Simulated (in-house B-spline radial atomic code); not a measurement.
# Rn⁸⁵⁺: excited configurations

Wanted: excitation energies of Rn⁸⁵⁺ as differences of total energies (ΔSCF).

Program: in-house B-spline radial atomic code version 1. Level of theory: Dirac-Hartree-Fock, average of configuration, Fermi nucleus, basis-set limit. These are calculated values, not measurements, unless marked.

**1. What is computed**

```
element       : radon (Z = 86)
charge        : +85
electrons     : 1
configuration : 1s1
Hamiltonian   : Dirac-Coulomb
nucleus       : Fermi, rms radius 5.691 fm
```

Input settings:

```ini
Z = 86
electrons = 1.0
configuration = 1s1
hamiltonian = dirac
method = hf
spin_polarised = False
nucleus = fermi
rms_radius = 5.6915
mass_number = 222
atomic_mass = 222.017576017
speed_of_light = 137.035999084
```

The reference is known from an earlier run: -4154.566682 hartree in all. Up to eight levels, counted from the top:

| orbital | occupation | energy (eV) | <r> (bohr) |
| --- | --- | --- | --- |
| 1s1/2 | 1 | -113051.5 | 0.01488 |

**2. Run with 4f1**

Settings: those of step 1 with these lines changed.

```diff
@@ -2,3 +2,3 @@
 electrons = 1.0
-configuration = 1s1
+configuration = 4f1
 hamiltonian = dirac
```

Main fields of the result record, rounded:

```text
status: converged
scf [iteration, energy, orbital gradient]:
  - [1, -233.404242901, 6.16e-10]
  - [2, -233.404242901, 6.11e-10]
energy [hartree]: {"total": -233.404242901, "kinetic": 238.053390516, "nuclear": -471.457633418, "exact_exchange": -2.77555756156e-17}
qed [hartree]: {"self_energy": 0.0003491917, "uehling": -1.832471e-08, "wichmann_kroll": 3.52617e-08}
recoil [hartree]: 0.0005767151
total_with_corrections [hartree]: -233.403316978
orbitals [hartree, bohr; first row names the columns]:
  - ["name", "occ", "eps", "<r>"]
  - ["4f5/2", 0.42857, -234.52311, 0.20418]
  - ["4f7/2", 0.57143, -232.56509, 0.207]
sum_r [bohr^k]: {"-1": 5.482066, "1": 0.2057922, "2": 0.04715083}
energy_minus_base [hartree]: 3921.16244
energy_minus_base_with_corrections [hartree]: 3913.43424
```

Wall time 0.1 s (1 thread, shared host).

energy_minus_base is the energy less that of the reference run.

**3. Configuration 3s1**

Settings: those of step 2 with these lines changed.

```diff
@@ -2,3 +2,3 @@
 electrons = 1.0
-configuration = 4f1
+configuration = 3s1
 hamiltonian = dirac
```

Main fields:

```text
status: converged
scf [iteration, energy, orbital gradient]:
  - [1, -461.202756508, 8.06e-09]
  - [2, -461.202756508, 9.74e-09]
energy [hartree]: {"total": -461.202756508, "kinetic": 587.830113955, "nuclear": -1049.03287046, "coulomb": 4.4408920985e-16}
qed [hartree]: {"self_energy": 0.5357742, "uehling": -0.1187803, "wichmann_kroll": 0.005550132}
recoil [hartree]: 0.001139579
total_with_corrections [hartree]: -460.779072873
orbitals [hartree, bohr; first row names the columns]:
  - ["name", "occ", "eps", "<r>"]
  - ["3s1/2", 1.0, -461.20276, 0.13826]
sum_r [bohr^k]: {"-1": 12.19999, "1": 0.1382574, "2": 0.02197269}
energy_minus_base [hartree]: 3693.36393
energy_minus_base_with_corrections [hartree]: 3686.05848
```

Wall time 0.1 s (1 thread, shared host).

Radial density 4πr²n(r) and radial functions P(r) = rR(r):

| r (bohr) | 4πr²n | 3s1/2 |
| --- | --- | --- |
| 0.00100 | 0.3503 | 0.5568 |
| 0.00139 | 0.5417 | 0.6908 |
| 0.00192 | 0.8035 | 0.8390 |
| 0.00266 | 1.141 | 0.9957 |
| 0.00369 | 1.514 | 1.1396 |
| 0.00510 | 1.805 | 1.2312 |
| 0.00707 | 1.828 | 1.2133 |
| 0.00978 | 1.394 | 1.0060 |
| 0.0135 | 0.6157 | 0.5343 |
| 0.0187 | 0.2482 | -0.2353 |
| 0.0259 | 1.391 | -1.1610 |
| 0.0359 | 3.363 | -1.8323 |
| 0.0497 | 2.690 | -1.6124 |
| 0.0688 | 0.1238 | -0.1232 |
| 0.0952 | 3.968 | 1.9868 |
| 0.132 | 9.412 | 3.0669 |
| 0.182 | 5.128 | 2.2605 |
| 0.253 | 0.6465 | 0.8016 |
| 0.350 | 0.01435 | 0.1193 |
| 0.484 | 3.135e-05 | 0.0056 |

Clear maxima of the radial density (full grid of the record): 0.0060, 0.042, 0.13 bohr.

X-ray form factor of the spherical density:

| sinθ/λ (1/Å) | f (electrons) |
| --- | --- |
| 0 | 1.000 |
| 0.1 | 0.998 |
| 0.2 | 0.994 |
| 0.3 | 0.986 |
| 0.4 | 0.974 |
| 0.6 | 0.943 |
| 0.8 | 0.901 |
| 1 | 0.849 |
| 1.4 | 0.723 |
| 1.8 | 0.581 |
| 2.5 | 0.336 |
| 4 | 0.026 |
| 6 | 0.023 |

**4. Configuration 5s1**

Settings: those of step 3 with these lines changed.

```diff
@@ -2,3 +2,3 @@
 electrons = 1.0
-configuration = 3s1
+configuration = 5s1
 hamiltonian = dirac
```

Main fields:

```text
status: converged
scf [iteration, energy, orbital gradient]:
  - [1, -159.838100088, 1.14e-08]
  - [2, -159.838100088, 1.17e-08]
energy [hartree]: {"total": -159.838100088, "kinetic": 188.872834281, "nuclear": -348.710934369, "coulomb": -2.22044604925e-16}
qed [hartree]: {"self_energy": 0.1111849, "uehling": -0.02478541, "wichmann_kroll": 0.001153693}
recoil [hartree]: 0.0003949416
total_with_corrections [hartree]: -159.750151986
orbitals [hartree, bohr; first row names the columns]:
  - ["name", "occ", "eps", "<r>"]
  - ["5s1/2", 1.0, -159.8381, 0.40186]
sum_r [bohr^k]: {"-1": 4.055185, "1": 0.4018591, "2": 0.1815921}
energy_minus_base [hartree]: 3994.72858
energy_minus_base_with_corrections [hartree]: 3987.0874
```

Run time: 0.07 s. Hardware: 1 thread, shared host.

**5. Run with 4d1**

Settings: those of step 4 with these lines changed.

```diff
@@ -2,3 +2,3 @@
 electrons = 1.0
-configuration = 5s1
+configuration = 4d1
 hamiltonian = dirac
```

Main fields:

```text
status: converged
scf [iteration, energy, orbital gradient]:
  - [1, -236.165474239, 1.26e-09]
  - [2, -236.165474239, 1.23e-09]
energy [hartree]: {"total": -236.165474239, "kinetic": 246.679811026, "nuclear": -482.845285265, "exact_exchange": 2.77555756156e-17}
qed [hartree]: {"self_energy": 0.006462998, "uehling": -9.427653e-06, "wichmann_kroll": 1.310511e-06}
recoil [hartree]: 0.0005835377
total_with_corrections [hartree]: -236.158435821
orbitals [hartree, bohr; first row names the columns]:
  - ["name", "occ", "eps", "<r>"]
  - ["4d3/2", 0.4, -238.62902, 0.23398]
  - ["4d5/2", 0.6, -234.52311, 0.23907]
sum_r [bohr^k]: {"-1": 5.61448, "1": 0.2370317, "2": 0.06449236}
energy_minus_base [hartree]: 3918.40121
energy_minus_base_with_corrections [hartree]: 3910.67912
```

Run time: 0.08 s. Hardware: 1 thread, shared host.

**6. 4s1**

Settings: those of step 5 with these lines changed.

```diff
@@ -2,3 +2,3 @@
 electrons = 1.0
-configuration = 4d1
+configuration = 4s1
 hamiltonian = dirac
```

Main fields:

```text
status: converged
scf [iteration, energy, orbital gradient]:
  - [1, -253.683916855, 6.01e-09]
  - [2, -253.683916855, 6.81e-09]
energy [hartree]: {"total": -253.683916855, "kinetic": 309.396171053, "nuclear": -563.080087908, "coulomb": 4.4408920985e-16}
qed [hartree]: {"self_energy": 0.221129, "uehling": -0.0492135, "wichmann_kroll": 0.002293487}
recoil [hartree]: 0.0006268238
total_with_corrections [hartree]: -253.50908106
orbitals [hartree, bohr; first row names the columns]:
  - ["name", "occ", "eps", "<r>"]
  - ["4s1/2", 1.0, -253.68392, 0.2526]
sum_r [bohr^k]: {"-1": 6.548248, "1": 0.2526041, "2": 0.07225029}
energy_minus_base [hartree]: 3900.88276
energy_minus_base_with_corrections [hartree]: 3893.32847
```

Wall time 0.06 s (1 thread, shared host).

**7. The excitation energies**

| net move | configuration | energy above the reference (eV) | with Breit, QED, recoil (eV) | largest <r> (bohr) |
| --- | --- | --- | --- | --- |
| 1s → 3s | 3s1 | 100501.6 | 100302.8 | 0.138 |
| 1s → 4s | 4s1 | 106148.4 | 105942.9 | 0.253 |
| 1s → 4d | 4d1 | 106625.1 | 106415.0 | 0.239 |
| 1s → 4f | 4f1 | 106700.3 | 106490.0 | 0.207 |
| 1s → 5s | 5s1 | 108702.1 | 108494.2 | 0.402 |

Quantum defects of the promoted electron, δ = n − ζ/√(−2ε) with ζ = 86 and ε its orbital energy in hartree:

| promotion | δ |
| --- | --- |
| 1s → 3s | 0.168 |
| 1s → 4s | 0.182 |
| 1s → 4d | 0.043 |
| 1s → 4f | 0.020 |
| 1s → 5s | 0.190 |

At the bottom stands 1s → 3s (100501.6 eV), at the top 1s → 5s (108702.1 eV). 
